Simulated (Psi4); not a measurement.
# CH3I (methyl iodide): TPSSh/def2-SVPD (core potential), part 2 of 2

Psi4 1.11. Earlier steps stand in the parts before.

**3. The doublet anion**

The input, ch3i.json:

```json
{
  "schema_name": "qcschema_input",
  "schema_version": 1,
  "molecule": {
    "schema_name": "qcschema_molecule",
    "schema_version": 2,
    "symbols": ["C", "I", "H", "H", "H"],
    "geometry": [-0.08333692, -0.30751513, 0.28946825, 0.6955326, 2.56649374, -2.41593926, 1.43742018, -1.68108146, 0.19547327, -0.16673054, 0.58093961, 2.13661884, -1.88288532, -1.15881785, -0.2056211],
    "molecular_charge": -1,
    "molecular_multiplicity": 2,
    "fix_symmetry": "c1"
  },
  "driver": "gradient",
  "model": {
    "method": "tpssh",
    "basis": "def2-SVPD"
  },
  "keywords": {
    "reference": "uks",
    "puream": true,
    "e_convergence": 1e-09,
    "d_convergence": 1e-08,
    "scf_type": "pk",
    "dft_radial_points": 99,
    "dft_spherical_points": 590,
    "maxiter": 100,
    "scf_properties": ["LOWDIN_CHARGES", "MAYER_INDICES", "DIPOLE"]
  }
}
```

Command:

```bash
psi4 --qcschema ch3i.json -n 1 --memory 2200MB
```

stdout:

```text
Psi4 1.11 release

gradient() will perform analytic gradient computation.

   => Loading Basis Set <=

    Name: DEF2-SVPD
    Role: ORBITAL
    Keyword: BASIS

    !!!  WARNING: ECP capability is in beta. Please check occupations closely.  !!!

         ---------------------------------------------------------
                                   SCF
                              UKS Reference
                        1 Threads,   2098 MiB Core
         ---------------------------------------------------------

  ==> Geometry <==

    Molecular point group: c1
    Full point group: C1

    Geometry (in Bohr), charge = -1, multiplicity = 2:

       Center              X                  Y                   Z               Mass
    ------------   -----------------  -----------------  -----------------  -----------------
         C           -0.693852114187    -2.560297064656     2.410098982618    12.000000000000
         I            0.085017405813     0.313711805344    -0.295308527382   126.904471900000
         H            0.826904985813    -3.933863394656     2.316104002618     1.007825032230
         H           -0.777245734187    -1.671842324656     4.257249572618     1.007825032230
         H           -2.493400514187    -3.411599784656     1.915009632618     1.007825032230

  Running in c1 symmetry.

  Rotational constants: A =      5.21312  B =      0.25303  C =      0.25303 [cm^-1]
  Rotational constants: A = 156285.50166  B =   7585.60636  C =   7585.60535 [MHz]
  Nuclear repulsion =   61.822912964280881

  Charge       = -1
  Multiplicity = 2
  Electrons    = 35
  Nalpha       = 18
  Nbeta        = 17

  ==> Algorithm <==

  SCF Algorithm Type is PK.
  DIIS enabled.
  MOM disabled.
  Fractional occupation disabled.
  Guess Type is SAD.
  Energy threshold   = 1.00e-09
  Density threshold  = 1.00e-08
  Integral threshold = 1.00e-12

  ==> Primary Basis <==

  Basis Set: DEF2-SVPD
    Blend: DEF2-SVPD
    Number of shells: 33
    Number of basis functions: 79
    Number of Cartesian functions: 84
    Spherical Harmonics?: true
    Max angular momentum: 2

  Core potential: DEF2-SVPD
    Number of shells: 4
    Number of ECP primitives: 29
    Number of ECP core electrons: 28
    Max angular momentum: 3

  ==> DFT Potential <==

   => LibXC <=

    Version 7.1.2

   => Composite Functional: TPSSH <=

    TPSSh Hyb-GGA Exchange-Correlation Functional

    Deriv               =              1
    GGA                 =           TRUE
    Meta                =           TRUE

    Exchange Hybrid     =           TRUE
    MP2 Hybrid          =          FALSE

   => Exchange Functionals <=

    0.9000   Tao, Perdew, Staroverov & Scuseria

   => Exact (HF) Exchange <=

    0.1000               HF

   => Correlation Functionals <=

    1.0000   Tao, Perdew, Staroverov & Scuseria

   => LibXC Density Thresholds  <==

    XC_HYB_MGGA_XC_TPSSH:  1.00E-15

   => Molecular Quadrature <=

    Radial Scheme          =       TREUTLER
    Pruning Scheme         =           NONE
    Nuclear Scheme         =       TREUTLER

    Blocking Scheme        =         OCTREE
    BS radius alpha        =              1
    Pruning alpha          =              1
    Radial Points          =             99
    Spherical Points       =            590
    Total Points           =         280505
    Total Blocks           =           2111
    Max Points             =            256
    Max Functions          =             79
    Weights Tolerance      =       1.00E-15

  ==> Integral Setup <==

  Using in-core PK algorithm.
   Calculation information:
      Number of atoms:                   5
      Number of AO shells:              33
      Number of primitives:             58
      Number of atomic orbitals:        84
      Number of basis functions:        79

      Integral cutoff                 1.00e-12
      Number of threads:                 1

  Performing in-core PK
  Using 9988760 doubles for integral storage.
  We computed 157176 shell quartets total.
  Whereas there are 157641 unique shell quartets.

  ==> DiskJK: Disk-Based J/K Matrices <==

    J tasked:                  Yes
    K tasked:                  Yes
    wK tasked:                  No
    Memory [MiB]:              297
    Schwarz Cutoff:          1E-12

  Cached 50.0% of DFT collocation blocks in 0.737 [GiB].

  Minimum eigenvalue in the overlap matrix is 5.3277628777E-04.
  Reciprocal condition number of the overlap matrix is 7.1793239243E-05.
    Using symmetric orthogonalization.

  ==> Pre-Iterations <==

  SCF Guess: Superposition of Atomic Densities via on-the-fly atomic UHF (no occupation information).

   -------------------------
    Irrep   Nso     Nmo
   -------------------------
     A         79      79
   -------------------------
    Total      79      79
   -------------------------

  ==> Iterations <==

                        Total Energy        Delta E     RMS |[F,P]|

   @UKS iter SAD:  -335.19489037366515   -3.35195e+02   0.00000e+00
   @UKS iter   1:  -336.68561295520078   -1.49072e+00   1.39087e-02 ADIIS/DIIS
   @UKS iter   2:  -334.09128869450416    2.59432e+00   2.45561e-02 ADIIS/DIIS
   @UKS iter   3:  -337.45437498090581   -3.36309e+00   1.59153e-03 ADIIS/DIIS
   @UKS iter   4:  -337.46102320715363   -6.64823e-03   1.47836e-03 ADIIS/DIIS
   @UKS iter   5:  -337.47054365424611   -9.52045e-03   5.05076e-04 ADIIS/DIIS
   @UKS iter   6:  -337.47157391885838   -1.03026e-03   1.82664e-04 ADIIS/DIIS
   @UKS iter   7:  -337.47171261746468   -1.38699e-04   9.50926e-05 DIIS
   @UKS iter   8:  -337.47175750110864   -4.48836e-05   1.23886e-05 DIIS
   @UKS iter   9:  -337.47175867181284   -1.17070e-06   3.21817e-06 DIIS
   @UKS iter  10:  -337.47175876045623   -8.86434e-08   1.58521e-06 DIIS
   @UKS iter  11:  -337.47175877419312   -1.37369e-08   6.25461e-07 DIIS
   @UKS iter  12:  -337.47175877641729   -2.22417e-09   1.45631e-07 DIIS
   @UKS iter  13:  -337.47175877666621   -2.48917e-10   2.72030e-08 DIIS
   @UKS iter  14:  -337.47175877667308   -6.87805e-12   7.91986e-09 DIIS
  Energy and wave function converged.

  ==> Post-Iterations <==

   Electrons on quadrature grid:
      Nalpha   =   18.0000005721 ; deviation = 5.721e-07
      Nbeta    =   17.0000001223 ; deviation = 1.223e-07
      Ntotal   =   35.0000006944 ; deviation = 6.944e-07

   @Spin Contamination Metric:   1.961462979E-03
   @S^2 Expected:                7.500000000E-01
   @S^2 Observed:                7.519614630E-01
   @S   Expected:                5.000000000E-01
   @S   Observed:                5.000000000E-01

    Orbital Energies [Eh]
    ---------------------

    Alpha Occupied:

       1A     -9.969599     2A     -6.562424     3A     -4.600504
       4A     -4.588327     5A     -4.588327     6A     -1.673674
       7A     -1.669874     8A     -1.669874     9A     -1.659764
      10A     -1.659764    11A     -0.548031    12A     -0.436760
      13A     -0.244903    14A     -0.244901    15A     -0.165482
      16A     -0.065815    17A     -0.065815    18A      0.087434

    Alpha Virtual:

      19A      0.153099    20A      0.159906    21A      0.159907
      22A      0.165492    23A      0.219152    24A      0.241283
      25A      0.241288    26A      0.262581    27A      0.262597
      28A      0.291724    29A      0.291726    30A      0.322569
      31A      0.337575    32A      0.337577    33A      0.361318
      34A      0.455786    35A      0.463959    36A      0.463963
      37A      0.479514    38A      0.482439    39A      0.489807
      40A      0.489860    41A      0.550154    42A      0.550156
      43A      0.556086    44A      0.568329    45A      0.568411
      46A      0.680119    47A      0.718614    48A      0.718623
      49A      0.792429    50A      0.792435    51A      0.814570
      52A      0.862544    53A      0.862555    54A      0.917903
      55A      1.036182    56A      1.036220    57A      1.062601
      58A      1.128633    59A      1.157640    60A      1.157709
      61A      1.280227    62A      1.722938    63A      1.722939
      64A      1.823567    65A      1.995504    66A      1.995513
      67A      2.084829    68A      2.204433    69A      2.204439
      70A      2.403843    71A      2.679736    72A      2.679738
      73A      2.978980    74A      3.224133    75A      3.224145
      76A     19.023996    77A     19.023997    78A     19.594525
      79A     56.360073

    Beta Occupied:

       1A     -9.962559     2A     -6.561746     3A     -4.599661
       4A     -4.587785     5A     -4.587785     6A     -1.672392
       7A     -1.669092     8A     -1.669092     9A     -1.659103
      10A     -1.659103    11A     -0.538364    12A     -0.431663
      13A     -0.240387    14A     -0.240385    15A     -0.148177
      16A     -0.061929    17A     -0.061929

    Beta Virtual:

      18A      0.119836    19A      0.158358    20A      0.163192
      21A      0.163194    22A      0.181835    23A      0.225800
      24A      0.243602    25A      0.243605    26A      0.267321
      27A      0.267338    28A      0.297402    29A      0.297404
      30A      0.328635    31A      0.338882    32A      0.338884
      33A      0.373845    34A      0.457431    35A      0.466687
      36A      0.466689    37A      0.482155    38A      0.488207
      39A      0.496589    40A      0.496636    41A      0.551733
      42A      0.551733    43A      0.558631    44A      0.572188
      45A      0.572277    46A      0.682514    47A      0.721687
      48A      0.721697    49A      0.794116    50A      0.794122
      51A      0.820400    52A      0.865511    53A      0.865522
      54A      0.925291    55A      1.043965    56A      1.044001
      57A      1.074373    58A      1.137812    59A      1.161234
      60A      1.161303    61A      1.288014    62A      1.734715
      63A      1.734717    64A      1.829298    65A      2.003461
      66A      2.003470    67A      2.100280    68A      2.217865
      69A      2.217871    70A      2.413359    71A      2.690533
      72A      2.690535    73A      2.989049    74A      3.241320
      75A      3.241333    76A     19.024999    77A     19.025001
      78A     19.595660    79A     56.360591

    Final Occupation by Irrep:
              A
    DOCC [    17 ]
    SOCC [     1 ]
    NA   [    18 ]
    NB   [    17 ]

  @UKS Final Energy:  -337.47175877667308

   => Energetics <=

    Nuclear Repulsion Energy =             61.8229129642808815
    One-Electron Energy =                -700.1505632736425468
    Two-Electron Energy =                 326.9279123727401952
    DFT Exchange-Correlation Energy =     -26.0720208400516427
    Empirical Dispersion Energy =           0.0000000000000000
    VV10 Nonlocal Energy =                  0.0000000000000000
    Total Energy =                       -337.4717587766730844

  UHF NO Occupations:
  HONO-2 :   16  A 1.9999415
  HONO-1 :   17  A 1.9991894
  HONO-0 :   18  A 1.0000000
  LUNO+0 :   19  A 0.0008106
  LUNO+1 :   20  A 0.0000585
  LUNO+2 :   21  A 0.0000425
  LUNO+3 :   22  A 0.0000425

Computation Completed

Properties will be evaluated at   0.000000,   0.000000,   0.000000 [a0]

Properties computed using the SCF density matrix

 Multipole Moments:

 ------------------------------------------------------------------------------------
     Multipole            Electronic (a.u.)      Nuclear  (a.u.)        Total (a.u.)
 ------------------------------------------------------------------------------------

 L = 1.  Multiply by 2.5417464519 to convert [e a0] to [Debye]
 Dipole X            :          4.2869323           -4.4814188           -0.1944865
 Dipole Y            :         15.8186417          -16.5362928           -0.7176511
 Dipole Z            :        -14.8906928           15.5662439            0.6755512
 Magnitude           :                                                    1.0045982

 ------------------------------------------------------------------------------------
  Lowdin Charges: (a.u.)
   Center  Symbol    Alpha    Beta     Spin     Total
       1     C     3.28048  3.07558  0.20490 -0.35606
       2     I    12.97976 12.26013  0.71963 -0.23989
       3     H     0.57992  0.55477  0.02515 -0.13468
       4     H     0.57992  0.55476  0.02515 -0.13468
       5     H     0.57992  0.55477  0.02515 -0.13469

  Total alpha = 18.00000, Total beta = 17.00000, Total charge = -1.00000

  Mayer Bond Indices:

  Total Bond Index:
  Irrep: 1 Size: 5 x 5

                 1                   2                   3                   4                   5

    1     0.00000000000000     0.36747626121732     0.97858148943432     0.97861786469790     0.97861817685916
    2     0.36747626121732     0.00000000000000     0.08310013448325     0.08311067654487     0.08310427856595
    3     0.97858148943432     0.08310013448325     0.00000000000000     0.09418607394367     0.09419407356723
    4     0.97861786469790     0.08311067654487     0.09418607394367     0.00000000000000     0.09415549316916
    5     0.97861817685916     0.08310427856595     0.09419407356723     0.09415549316916     0.00000000000000

  Alpha Contribution:
  Irrep: 1 Size: 5 x 5

                 1                   2                   3                   4                   5

    1     0.00000000000000    -0.21139540636987     0.47574160172067     0.47575907150890     0.47575953175597
    2    -0.21139540636987     0.00000000000000     0.08678844165186     0.08679641205423     0.08679092020935
    3     0.47574160172067     0.08678844165186     0.00000000000000     0.05128951974037     0.05129353180070
    4     0.47575907150890     0.08679641205423     0.05128951974037     0.00000000000000     0.05127268037952
    5     0.47575953175597     0.08679092020935     0.05129353180070     0.05127268037952     0.00000000000000

  Beta Contribution:
  Irrep: 1 Size: 5 x 5

                 1                   2                   3                   4                   5

    1     0.00000000000000     0.57887166758719     0.50283988771365     0.50285879318900     0.50285864510319
    2     0.57887166758719     0.00000000000000    -0.00368830716861    -0.00368573550936    -0.00368664164340
    3     0.50283988771365    -0.00368830716861     0.00000000000000     0.04289655420330     0.04290054176653
    4     0.50285879318900    -0.00368573550936     0.04289655420330     0.00000000000000     0.04288281278965
    5     0.50285864510319    -0.00368664164340     0.04290054176653     0.04288281278965     0.00000000000000

  Atomic Valences:

 #  #
 Irrep: 1
      1:    3.303293792208706
      2:    0.616791350811390
      3:    1.250061771428471
      4:    1.250070108355603
      5:    1.250072022161510

	total time  =         65 seconds =       1.08 minutes

         ------------------------------------------------------------
                                   SCF GRAD
         ------------------------------------------------------------

  ==> Geometry <==

    Molecular point group: c1
    Full point group: C1

    Geometry (in Bohr), charge = -1, multiplicity = 2:

       Center              X                  Y                   Z               Mass
    ------------   -----------------  -----------------  -----------------  -----------------
         C           -0.693852114187    -2.560297064656     2.410098982618    12.000000000000
         I            0.085017405813     0.313711805344    -0.295308527382   126.904471900000
         H            0.826904985813    -3.933863394656     2.316104002618     1.007825032230
         H           -0.777245734187    -1.671842324656     4.257249572618     1.007825032230
         H           -2.493400514187    -3.411599784656     1.915009632618     1.007825032230

  Nuclear repulsion =   61.822912964280881

  ==> Basis Set <==

  Basis Set: DEF2-SVPD
    Blend: DEF2-SVPD
    Number of shells: 33
    Number of basis functions: 79
    Number of Cartesian functions: 84
    Spherical Harmonics?: true
    Max angular momentum: 2

  Core potential: DEF2-SVPD
    Number of shells: 4
    Number of ECP primitives: 29
    Number of ECP core electrons: 28
    Max angular momentum: 3

  ==> DirectJKGrad: Integral-Direct SCF Gradients <==

    Gradient:                    1
    J tasked:                  Yes
    K tasked:                  Yes
    wK tasked:                  No
    Integrals threads:           1
    Schwarz Cutoff:          1E-12

  ==> DFT Potential <==

   => LibXC <=

    Version 7.1.2

   => Composite Functional: TPSSH <=

    TPSSh Hyb-GGA Exchange-Correlation Functional

    Deriv               =              1
    GGA                 =           TRUE
    Meta                =           TRUE

    Exchange Hybrid     =           TRUE
    MP2 Hybrid          =          FALSE

   => Exchange Functionals <=

    0.9000   Tao, Perdew, Staroverov & Scuseria

   => Exact (HF) Exchange <=

    0.1000               HF

   => Correlation Functionals <=

    1.0000   Tao, Perdew, Staroverov & Scuseria

   => LibXC Density Thresholds  <==

    XC_HYB_MGGA_XC_TPSSH:  1.00E-15

   => Molecular Quadrature <=

    Radial Scheme          =       TREUTLER
    Pruning Scheme         =           NONE
    Nuclear Scheme         =       TREUTLER

    Blocking Scheme        =         OCTREE
    BS radius alpha        =              1
    Pruning alpha          =              1
    Radial Points          =             99
    Spherical Points       =            590
    Total Points           =         280505
    Total Blocks           =           2111
    Max Points             =            256
    Max Functions          =             79
    Weights Tolerance      =       1.00E-15

  -Total Gradient:
     Atom            X                  Y                   Z
    ------   -----------------  -----------------  -----------------
       1        0.007754979519     0.028615694178    -0.026944957282
       2       -0.011493173217    -0.042409690872     0.039922002625
       3       -0.006246591793     0.008833849456    -0.001984148706
       4        0.001075120136    -0.001489225359    -0.010841248700
       5        0.008910133418     0.006451103843    -0.000153201452

	total time  =         10 seconds =       0.17 minutes

    Psi4 run time: 0:01:15.22
```

The result, in JSON:

```text
{
 "driver": "gradient",
 "model": {
  "method": "tpssh",
  "basis": "def2-SVPD"
 },
 "success": true,
 "return_result": [0.007754979518766705, 0.028615694177696063, -0.026944957281508225, -0.011493173216653035, -0.042409690871715575, 0.039922002624841864, -0.006246591793384604, 0.008833849456152093, -0.00198414870576661, 0.0010751201360184384, -0.0014892253588722482, -0.010841248700496076, 0.0089101334178881, 0.006451103842663189, -0.00015320145151366538],
 "properties": {
  "calcinfo_nbasis": 79,
  "calcinfo_nmo": 79,
  "calcinfo_nalpha": 18,
  "calcinfo_nbeta": 17,
  "calcinfo_natom": 5,
  "nuclear_repulsion_energy": 61.82291296428088,
  "return_energy": -337.4717587766731,
  "return_gradient": [0.007754979518766705, 0.028615694177696063, -0.026944957281508225, -0.011493173216653035, -0.042409690871715575, 0.039922002624841864, -0.006246591793384604, 0.008833849456152093, -0.00198414870576661, 0.0010751201360184384, -0.0014892253588722482, -0.010841248700496076, 0.0089101334178881, 0.006451103842663189, -0.00015320145151366538],
  "scf_one_electron_energy": -700.1505632736425,
  "scf_two_electron_energy": 326.9279123727402,
  "scf_xc_energy": -26.072020840051643,
  "scf_dipole_moment": [-0.19448654842803315, -0.7176510900188244, 0.6755511550214663],
  "scf_total_energy": -337.4717587766731,
  "scf_total_gradient": [0.007754979518766705, 0.028615694177696063, -0.026944957281508225, -0.011493173216653035, -0.042409690871715575, 0.039922002624841864, -0.006246591793384604, 0.008833849456152093, -0.00198414870576661, 0.0010751201360184384, -0.0014892253588722482, -0.010841248700496076, 0.0089101334178881, 0.006451103842663189, -0.00015320145151366538],
  "scf_iterations": 14
 }
}
```

Wall time 77 s (1 thread of Intel Xeon Platinum 8259CL at 2.50GHz (Skylake/Cascade Lake), shared host); peak memory 1.1 GiB.

**4. Outcome**

The summary covers parts 1 to 2.

Level: TPSSh/def2-SVPD (core potential).

```
                                         quantity          value
                       singlet CH3I: total energy  -337.49695 Eh
                      singlet CH3I: dipole moment         1.70 D
                        singlet CH3I: HOMO energy       -6.70 eV
                        singlet CH3I: LUMO energy       -1.28 eV
                      singlet CH3I: HOMO–LUMO gap        5.42 eV
           singlet CH3I: largest force on an atom     0.490 eV/Å
                      doublet anion: total energy  -337.47176 Eh
doublet anion: HOMO energy (highest over α and β)        2.38 eV
 doublet anion: LUMO energy (lowest over α and β)        3.26 eV
                              doublet anion: ⟨S²⟩          0.752
          doublet anion: largest force on an atom     3.053 eV/Å
vertical electron affinity (to the doublet anion)      -0.685 eV
```

In words: The anion lies 0.69 eV (15.8 kcal/mol) above the neutral: the electron isn't bound at this level, and such a value depends on the basis. The largest force (singlet CH3I) is 0.49 eV/Å: the shape isn't a stationary point for this species at this level. At TPSSh/def2-SVPD: The measured dipole moment is 1.62 D (NIST CCCBDB); the computed value is 0.08 D (5 %) too high. The HOMO (doublet anion) lies at positive energy, 2.38 eV; only total energies tell whether the electron is bound.
